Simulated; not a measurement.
# Si: a line through an energy map, part 2 of 2

One line of a two-coordinate grid on Si (Fd-3m, No. 227; 2 atoms in the cell): equal normal strain along x and y is varied, at amplitude of mode 4 (503 cm⁻¹) = −0.024 Å.

DFT PBE, scalar-relativistic, plane waves, PAW.

### Step 10. The run at (−0.024 Å, 2.67 %)

The input, input.yaml:

```yaml
crystal:
  lattice:
    - [0.0, 2.8079025453, 2.7348812168]
    - [2.8079025453, 0.0, 2.7348812168]
    - [2.8079025453, 2.8079025453, 0.0]
  atoms:
    - { symbol: Si, position: [0.5043877591, 0.4956122409, 0.4956122409] }
    - { symbol: Si, position: [0.7456122409, 0.7543877591, 0.7543877591] }
basis:
  ecutwfc: 420
kpoints:
  mp_grid: { grid: [8, 8, 8] }
hamiltonian:
  xc: pbe
  pseudopotentials: { kind: paw }
scf:
  occupations: { method: gaussian, width: 0.05 }
output:
  forces: true
  stress: true
  eigenvalues: true
  write_density: true
  write_potential: true
  elf: true
  volumetric_format: npy
```

Run with:

```sh
$ dft run input.yaml --threads 1 --pin off --max-ram 2048MiB --backend cpu --events-out ev --progress --plain --runs-dir out
```

The program printed, shortened:

```text
Warning: RAYON_NUM_THREADS=1 ignored (pool sized by the plan → 1); use --threads N
[...]
Pseudopotentials: kind: paw
Pseudopotential: Si, paw, valence charge 4, recommended cutoff 420 eV (normal), Si.paw
Functional definition: PBE
[...]
Crystal: 2 atoms, lattice volume = 43.125 Å³
Basis set: ecut = 420 eV, 869 PW (Γ), exchange–correlation on 54×54×54 points (8 copies of the dense FFT grid, shifted against one another)
Bands: 8, of which v1, the nominal top of the filled ones, is band 4 counted from 1 (3 counted from 0)
Symmetry: 4 space group operations
Space group: C2/c (ITA 15), of the structure as read, at distance tolerance 3.5e-5 Å
k-points: 150 of 512
[...]
SCF iter   1: F=—  HF=-1271.566273 eV  |F-HF|=—  |Δ(HF+E_count)|=         —  Δρ=1.60e-3  dr2=9.84e-4  ethr=1.77e-3  ⟨swp⟩=6.1  Hψ=10734  notcnv=0
[...]
SCF iter   6: F=-1271.566543 eV  HF=-1271.566543 eV  |F-HF|=7.28e-12  |Δ(HF+E_count)|=  4.44e-10  Δρ=1.07e-7  dr2=4.66e-12  ethr=4.32e-12  ⟨swp⟩=4.3  Hψ=5477  notcnv=0
[...]
SCF converged after 6 iterations
Free energy (F): -1271.566543 eV
[...]
E sigma→0 (E₀):  -1271.566543 eV
Entropy (-TS):   -0.000000 eV (-0.000 meV/atom)
Fermi energy:    5.898744 eV
[...]
--- Forces (eV/Å), atoms counted from 1 ---
  atom   1  Si     0.57906941     0.00000000     0.00000000
  atom   2  Si    -0.57906941     0.00000000     0.00000000
[...]
--- Stress (GPa, compression-positive) ---
       -4.970013       0.000000       0.000000
        0.000000      -4.858203      -1.254829
        0.000000      -1.254829      -2.464894
  P = ⅓ Tr σ = -4.0977 GPa (-40.977 kbar)
--- Band table (eV; the first three rows and the last of 150) ---
  k-point 0: bands = ["-5.9924", "5.2602", "5.4253", "5.7535", "7.8406", "7.9957", "8.0347", "8.1395"]
[...]
```

It took 7.2 s on 1 thread of Arm Neoverse N1, shared host; peak memory 0.32 GiB.

Axes a, b and c in the maps are those of this run's conventional cell (a, b, c = 5.470, 5.616, 3.920 Å).

Density in a lattice plane of the grid's cell (edges 5.62 and 3.92 Å, at 0.000 of the third edge), which holds Si.

Ten even steps from ' ' (0.02 e/Å³) to '@' (0.51 e/Å³):
```
        ....::==**##**==::::==**++==::..        
      ....::--++##@@@@##**++++++==::....        
    ..::--==++##%%@@@@@@##**==--::....          
....::--==**##@@@@@@%%##++==--::..              
..::==++++++**##@@@@##++--::....              ..
::==++**==::::==**##**==::....                ..
::==****==..  ..==****==::..                  ..
::==++**==::::==**##**==::....                ..
..::==++++++**##@@@@##++--::....              ..
....::--==**##@@@@@@%%##++==--::..              
    ..::--==++##%%@@@@@@##**==--::....          
      ....::--++##@@@@##**++++++==::....        
        ....::==**##**==::::==**++==::..        
          ..::==****==..  ..==****==::..        
```
Columns run along the first of these edges and rows up along the second, over one cell in 24 and 14 even steps from the bottom left corner. Atoms in the plane (fractional): Si at (0.50, 0.00), Si at (0.25, 0.50).

ELF in the same plane.

Ten even steps from ' ' (0.01) to '@' (0.95):
```
        ..--++##%%##++==--::--++**++==::..      
    ....--++##%%@@@@@@##==--==++++==--..        
  ..::--==**%%@@@@@@@@@@##**++====--..          
..--====++**##@@@@@@@@@@%%**==--::..            
--==++++==--==##@@@@@@%%##++--....            ..
==++**++--::--==++##%%##++--..              ..::
==****++----++----++****==::..              ..::
==++**++--::--==++##%%##++--..              ..::
--==++++==--==##@@@@@@%%##++--....            ..
..--====++**##@@@@@@@@@@%%**==--::..            
  ..::--==**%%@@@@@@@@@@##**++====--..          
    ....--++##%%@@@@@@##==--==++++==--..        
        ..--++##%%##++==--::--++**++==::..      
        ..::==****++----++----++****==::..      
```
Columns run along the first of these edges and rows up along the second, over one cell in 24 and 14 even steps from the bottom left corner. Atoms in the plane (fractional): Si at (0.50, 0.00), Si at (0.25, 0.50).

Both are smooth fields of the valence electrons: close to the nuclei they are not physical.

The highest ELF values outside the cores: 0.95 on the Si–Si line, 1.1 Å from Si.

That is 50 meV from the zero.

### Step 11. Grid point (−0.024 Å, 4.00 %)

Changes to input.yaml since step 10:

```diff
@@ -2,5 +2,5 @@
   lattice:
-    - [0.0, 2.8079025453, 2.7348812168]
-    - [2.8079025453, 0.0, 2.7348812168]
-    - [2.8079025453, 2.8079025453, 0.0]
+    - [0.0, 2.8442764655, 2.7348812168]
+    - [2.8442764655, 0.0, 2.7348812168]
+    - [2.8442764655, 2.8442764655, 0.0]
   atoms:
@@ -21,5 +21 @@
   eigenvalues: true
-  write_density: true
-  write_potential: true
-  elf: true
-  volumetric_format: npy
```

Run with:

```sh
$ dft run input.yaml --threads 1 --pin off --max-ram 2048MiB --backend cpu --events-out ev --progress --plain --runs-dir out
```

The program printed, shortened:

```text
Warning: RAYON_NUM_THREADS=1 ignored (pool sized by the plan → 1); use --threads N
[...]
Pseudopotentials: kind: paw
Pseudopotential: Si, paw, valence charge 4, recommended cutoff 420 eV (normal), Si.paw
Functional definition: PBE
[...]
Crystal: 2 atoms, lattice volume = 44.250 Å³
Basis set: ecut = 420 eV, 877 PW (Γ), exchange–correlation on 54×54×54 points (8 copies of the dense FFT grid, shifted against one another)
Bands: 8, of which v1, the nominal top of the filled ones, is band 4 counted from 1 (3 counted from 0)
Symmetry: 4 space group operations
Space group: C2/c (ITA 15), of the structure as read, at distance tolerance 3.5e-5 Å
k-points: 150 of 512
[...]
SCF iter   1: F=—  HF=-1271.524457 eV  |F-HF|=—  |Δ(HF+E_count)|=         —  Δρ=1.72e-3  dr2=1.28e-3  ethr=1.77e-3  ⟨swp⟩=6.1  Hψ=10694  notcnv=0
[...]
SCF iter   6: F=-1271.524630 eV  HF=-1271.524630 eV  |F-HF|=5.46e-12  |Δ(HF+E_count)|=   1.04e-9  Δρ=1.28e-7  dr2=1.32e-11  ethr=9.67e-12  ⟨swp⟩=1.3  Hψ=3697  notcnv=0
[...]
SCF converged after 6 iterations
Free energy (F): -1271.524630 eV
[...]
E sigma→0 (E₀):  -1271.524630 eV
Entropy (-TS):   -0.000001 eV (-0.000 meV/atom)
Fermi energy:    5.646813 eV
[...]
--- Forces (eV/Å), atoms counted from 1 ---
  atom   1  Si     0.55578781     0.00000000     0.00000000
  atom   2  Si    -0.55578781     0.00000000     0.00000000
[...]
--- Stress (GPa, compression-positive) ---
       -7.030398       0.000000       0.000000
        0.000000      -6.931148      -1.059195
        0.000000      -1.059195      -3.471710
  P = ⅓ Tr σ = -5.8111 GPa (-58.111 kbar)
--- Band table (eV; the first three rows and the last of 150) ---
  k-point 0: bands = ["-6.0771", "5.0086", "5.1511", "5.5345", "7.4632", "7.5616", "7.7901", "7.8850"]
[...]
```

Wall time 5.2 s (1 thread of Arm Neoverse N1, shared host); peak memory 0.32 GiB.

On the map this point reads 92 meV.

### Step 12. What came out

The summary covers parts 1 to 2.

| equal normal strain along x and y (%) | step | energy (meV) | slope (meV per %) | pressure (GPa) | band gap on the k-mesh (eV) | largest force on an atom (eV/Å) |
| --- | --- | --- | --- | --- | --- | --- |
| −4.00 | 3 | 110 | −49 | 8.7 | 0.14 | 0.695 |
| −2.67 | 5 | 57 | −32 | 5.5 | 0.24 | 0.673 |
| −1.33 | 7 | 25 | −15 | 2.6 | 0.33 | 0.649 |
| 0.00 | 8 | 15 | 0 | 0.1 | 0.40 | 0.626 |
| 1.33 | 9 | 24 | 13 | −2.1 | 0.36 | 0.603 |
| 2.67 | 10 | 50 | 26 | −4.1 | 0.30 | 0.579 |
| 4.00 | 11 | 92 | 37 | −5.8 | 0.23 | 0.556 |

Energies count from the relaxed high-symmetry cell. Slopes come from the forces (and the stress, where the cell changes), not from differences of energies.

```csv
run,outcome
"step 4, run with basis.precision f64, pseudopotentials.kind nc, eigensolver.kind davidson, ecutwfc left out (against step 3)",converged
"step 6, run with eigensolver.kind davidson (against step 5)",0.0 meV/atom
```

The lowest point of the line is at 0.00 %, 15 meV from the zero. Energies and slopes round the minimum, fitted together, put the minimum at 0.040 %, with a curvature of about 11 meV per %². The highest point computed, at −4.00 %, lies 95 meV above the lowest. This is one cut through a surface in two coordinates; the map's lowest point lies off it. The gap on the mesh closes on part of the grid.

The gaps are Kohn-Sham values of a semilocal functional, not quasiparticle or optical gaps. Such gaps usually fall short of the measured ones.
